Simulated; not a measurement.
**Li: stress in a strained cell**

Aim: deform Li (zz strain of +2 %) and compute stress, forces and field gradients with LAPW, PAW and all-electron datasets made for the crystal.

Computed with an electronic-structure code (DFT PBEsol, scalar-relativistic, unless a step's input says otherwise).

### 1 The system as given

It takes space group P6_3/mmc (No. 194, hexagonal). The conventional cell has a = 3.111 Å, b = 3.111 Å, c = 5.093 Å, α = 90.00°, β = 90.00°, γ = 120.00°. Li (site symmetry -6m2) is surrounded by 12 Li at 3.11 to 3.12 Å.

Structure file:

```cif
data_structure
_symmetry_space_group_name_H-M 'P 1'
_symmetry_Int_Tables_number 1
_cell_length_a 3.1110
_cell_length_b 3.1110
_cell_length_c 5.0930
_cell_angle_alpha 90.000
_cell_angle_beta 90.000
_cell_angle_gamma 120.000
_cell_volume 42.69
loop_
_atom_site_label
_atom_site_type_symbol
_atom_site_fract_x
_atom_site_fract_y
_atom_site_fract_z
_atom_site_occupancy
Li1 Li 0.33333 0.66667 0.25000 1
Li2 Li 0.66667 0.33333 0.75000 1
```

Atoms are numbered in the order of the input: Li1, Li2.

### 2 The deformed structure

Space group P6_3/mmc before, P6_3/mmc after.

### 3 All-electron LAPW

Contents of input.yaml:

```yaml
crystal:
  lattice:
    - [3.1110021516, 0.0, 0.0]
    - [-1.5555010758, 2.6942068945, 0.0]
    - [0.0, 0.0, 5.19486]
  atoms:
    - { symbol: Li, position: [0.3333333333, 0.6666666667, 0.25] }
    - { symbol: Li, position: [0.6666666667, 0.3333333333, 0.75] }
kpoints:
  mp_grid: { grid: [15, 15, 8] }
  band_path:
    path:
      - [0.0, 0.0, 0.0]
      - [0.5, 0.0, 0.0]
      - [0.3333333333, 0.3333333333, 0.0]
      - [0.0, 0.0, 0.0]
      - [0.0, 0.0, 0.5]
      - [0.5, 0.0, 0.5]
      - [0.3333333333, 0.3333333333, 0.5]
      - [0.0, 0.0, 0.5]
      - [0.5, 0.0, 0.5]
    npoints: 5
scf:
  occupations: { method: fermi_dirac, width: 0.03 }
hamiltonian:
  xc: pbesol
  pseudopotentials: { kind: all_electron, lapw: { basis_error: 0.00025 } }
output:
  forces: true
  stress: true
  eigenvalues: true
```

The run is started by

```
$ dft run input.yaml --threads 1 --pin off --max-ram 3072MiB --backend cpu --events-out ev --progress --plain --runs-dir out
```

The log of the run, shortened:

```text
LAPW: plane waves up to 4.651 Å⁻¹, error target 2.5e-4 eV per atom; small_component_spin mean_spin; Li in spheres of 1.556 Å, 3 of its electrons in bands, Dirac shells []
[...]
Pseudopotentials: kind: all_electron
Pseudopotential: Li, LAPW, valence charge 3, Koelling and Harmon's equation, gaussian nucleus
Functional definition: PBEsol
[...]
Crystal: 2 atoms, lattice volume = 43.542 Å³
Basis set: ecut = 82.41137870873109 eV, 67 PW (Γ), exchange–correlation at level 2
Bands: 7, of which v1, the nominal top of the filled ones, is band 3 counted from 1 (2 counted from 0)
Symmetry: 24 space group operations
Space group: P63/mmc (ITA 194), of the structure as read, at distance tolerance 3.5e-5 Å
k-points: 135 of 1800
[...]
SCF iter   1: F=—  HF=-405.993681 eV  |F-HF|=—  |Δ(HF+E_count)|=         —  Δρ=1.56e-3  dr2=1.21e-3  ethr=2.04e-5  ⟨swp⟩=4.4  Hψ=8530  notcnv=0
[...]
SCF iter   4: F=-405.991533 eV  HF=-405.991533 eV  |F-HF|=8.81e-9  |Δ(HF+E_count)|=   3.26e-6  Δρ=5.33e-6  dr2=1.76e-8  ethr=2.37e-7  ⟨swp⟩=2.0  Hψ=3256  notcnv=0
[...]
NSCF: frozen V_eff on 41 k-points
SCF converged after 4 iterations
Free energy (F): -405.991533 eV
[...]
E sigma→0 (E₀):  -405.989801 eV
Entropy (-TS):   -0.003465 eV (-1.733 meV/atom)
Fermi energy:    0.713866 eV
[...]
--- Forces (eV/Å), atoms counted from 1 ---
  atom   1  Li     0.00000000     0.00000000     0.00000000
  atom   2  Li    -0.00000000     0.00000000     0.00000000
[...]
--- Stress (GPa, compression-positive) ---
       -0.747118       0.000000       0.000000
        0.000000      -0.747118       0.000000
        0.000000       0.000000      -1.217604
  P = ⅓ Tr σ = -0.9039 GPa (-9.039 kbar)
--- Band table (eV; the first three rows and the last of 135) ---
  k-point 0: bands = ["-45.3861", "-45.3730", "-2.7742", "0.5984", "3.2155", "12.8426", "12.8426"]
[...]
```

Run time: 3.6 s. Hardware: 1 thread of Arm Neoverse V1, shared host; peak memory 0.22 GiB.

Result: pressure -0.90 GPa; no gap.

### 4 PAW on the default files

Contents of input.yaml:

```yaml
crystal:
  lattice:
    - [3.1110021516, 0.0, 0.0]
    - [-1.5555010758, 2.6942068945, 0.0]
    - [0.0, 0.0, 5.19486]
  atoms:
    - { symbol: Li, position: [0.3333333333, 0.6666666667, 0.25] }
    - { symbol: Li, position: [0.6666666667, 0.3333333333, 0.75] }
kpoints:
  mp_grid: { grid: [15, 15, 8] }
scf:
  occupations: { method: fermi_dirac, width: 0.03 }
hamiltonian:
  xc: pbesol
  pseudopotentials: { kind: paw }
output:
  forces: true
  stress: true
  eigenvalues: true
  efg: { contact_densities: true }
```

The run is started by

```
$ dft run input.yaml --threads 1 --pin off --max-ram 3072MiB --backend cpu --events-out ev --progress --plain --runs-dir out
```

The log of the run, shortened:

```text
[...]
Pseudopotentials: kind: paw
Pseudopotential: Li, paw, valence charge 3, recommended cutoff 420 eV (normal)
Functional definition: PBEsol
[...]
Crystal: 2 atoms, lattice volume = 43.542 Å³
Basis set: ecut = 420 eV, 869 PW (Γ), exchange–correlation on 48×48×72 points (8 copies of the dense FFT grid, shifted against one another)
Bands: 7, of which v1, the nominal top of the filled ones, is band 3 counted from 1 (2 counted from 0)
Symmetry: 24 space group operations
Space group: P63/mmc (ITA 194), of the structure as read, at distance tolerance 3.5e-5 Å
k-points: 135 of 1800
[...]
SCF iter   1: F=—  HF=-405.989757 eV  |F-HF|=—  |Δ(HF+E_count)|=         —  Δρ=1.44e-3  dr2=3.08e-4  ethr=1.77e-3  ⟨swp⟩=4.0  Hψ=6408  notcnv=0
[...]
Entropy (-TS):   -0.003465 eV (-1.733 meV/atom)
Fermi energy:    0.820580 eV
[...]
--- Forces (eV/Å), atoms counted from 1 ---
  atom   1  Li     0.00000000    -0.00000000     0.00000000
  atom   2  Li    -0.00000000     0.00000000     0.00000000
[...]
--- Stress (GPa, compression-positive) ---
       -0.746528       0.000000       0.000000
        0.000000      -0.746528       0.000000
        0.000000       0.000000      -1.217036
  P = ⅓ Tr σ = -0.9034 GPa (-9.034 kbar)
--- PAW observables at the nuclei: V_zz in 10²¹ V/m², potentials from the cell's mean, atoms counted from 1 ---
  atom   1  Li V_zz =    -0.008176   η = 0.0000   by run symmetry: allowed
            electrostatic potential = -160.534845 V   contact ρ = 93.241183 e/Å³
  atom   2  Li V_zz =    -0.008176   η = 0.0000   by run symmetry: allowed
            electrostatic potential = -160.534845 V   contact ρ = 93.241183 e/Å³
--- Band table (eV; the first three rows and the last of 135) ---
  k-point 0: bands = ["-45.2603", "-45.2472", "-2.6687", "0.7049", "3.3235", "12.9467", "12.9467"]
[...]
```

Wall time 2.4 s (1 thread of Arm Neoverse V1, shared host); peak memory 0.31 GiB.

Result: pressure -0.90 GPa; no gap.

### 5 All-electron PAW on datasets made for the crystal

Edit input.yaml of step 4 so:

```diff
@@ -14,3 +14,3 @@
   xc: pbesol
-  pseudopotentials: { kind: paw }
+  pseudopotentials: { kind: all_electron, datasets: crystal }
 output:
```

The run is started by

```
$ dft run input.yaml --threads 1 --pin off --max-ram 3072MiB --backend cpu --events-out ev --progress --plain --runs-dir out
```

The log of the run, shortened:

```text
[...]
Pseudopotentials: kind: all_electron
Pseudopotential: Li, paw, valence charge 1, recommended cutoff 100 eV (normal), Koelling and Harmon's equation, gaussian nucleus
Functional definition: PBEsol
[...]
Crystal: 2 atoms, lattice volume = 43.542 Å³
Basis set: ecut = 100 eV, 99 PW (Γ), exchange–correlation on 24×24×36 points (8 copies of the dense FFT grid, shifted against one another)
Bands: 5, of which v1, the nominal top of the filled ones, is band 1 counted from 1 (0 counted from 0)
Symmetry: 24 space group operations
Space group: P63/mmc (ITA 194), of the structure as read, at distance tolerance 3.5e-5 Å
k-points: 135 of 1800
[...]
SCF iter   1: F=—  HF=-405.955865 eV  |F-HF|=—  |Δ(HF+E_count)|=         —  Δρ=2.72e-3  dr2=4.21e-3  ethr=2.07e-4  ⟨swp⟩=4.6  Hψ=5205  notcnv=0
[...]
Fermi energy:    0.713874 eV
[...]
  The terms above E_closure are by the made datasets' own strengths, without shells solved beside the bands.
--- Forces (eV/Å), atoms counted from 1 ---
  atom   1  Li     0.00000000    -0.00000000     0.00000000
  atom   2  Li     0.00000000     0.00000000     0.00000000
[...]
--- Stress (GPa, compression-positive) ---
       -0.747761       0.000000       0.000000
       -0.000000      -0.747761       0.000000
        0.000000       0.000000      -1.218279
  P = ⅓ Tr σ = -0.9046 GPa (-9.046 kbar)
--- PAW observables at the nuclei: V_zz in 10²¹ V/m², potentials from the cell's mean, atoms counted from 1 ---
  atom   1  Li V_zz =    -0.007187   η = 0.0000   by run symmetry: allowed
            electrostatic potential = -160.311336 V   contact ρ = 93.246992 e/Å³
  atom   2  Li V_zz =    -0.007187   η = 0.0000   by run symmetry: allowed
            electrostatic potential = -160.311336 V   contact ρ = 93.246992 e/Å³
--- Band table (eV; the first three rows and the last of 135) ---
  k-point 0: bands = ["-2.7742", "0.5984", "3.2155"]
[...]
```

Run time: 2.3 s. Hardware: 1 thread of Arm Neoverse V1, shared host; peak memory 0.25 GiB.

This run gives: pressure -0.90 GPa; no gap.

### 6 Side by side

Stress (GPa, compression positive):

```
          method     xx     yy     zz    yz    xz    xy
            LAPW  -0.75  -0.75  -1.22  0.00  0.00  0.00
             PAW  -0.75  -0.75  -1.22  0.00  0.00  0.00
crystal datasets  -0.75  -0.75  -1.22  0.00  0.00  0.00
```

```
          method  pressure (GPa)  Vzz Li1 (10²¹ V/m²)  SCF cycles, all passes
            LAPW           -0.90                    –                       4
             PAW           -0.90                -0.01                       6
crystal datasets           -0.90                -0.01                       5
```

### 7 Outcome

| quantity | value |
| --- | --- |
| pressure | LAPW -0.90, PAW -0.90, crystal datasets -0.90 GPa |
| largest shear or deviatoric stress (LAPW) | 0.31 GPa |

In words: The largest part of the stress beyond the pressure is 0.31 GPa in size, in the zz component; the atoms are carried along and not relaxed. No run of the undeformed cell stands beside it, so the pressure holds what the given cell had before the change. PAW: stress within 0.01 GPa of LAPW. Crystal datasets: stress within 0.01 GPa of LAPW.
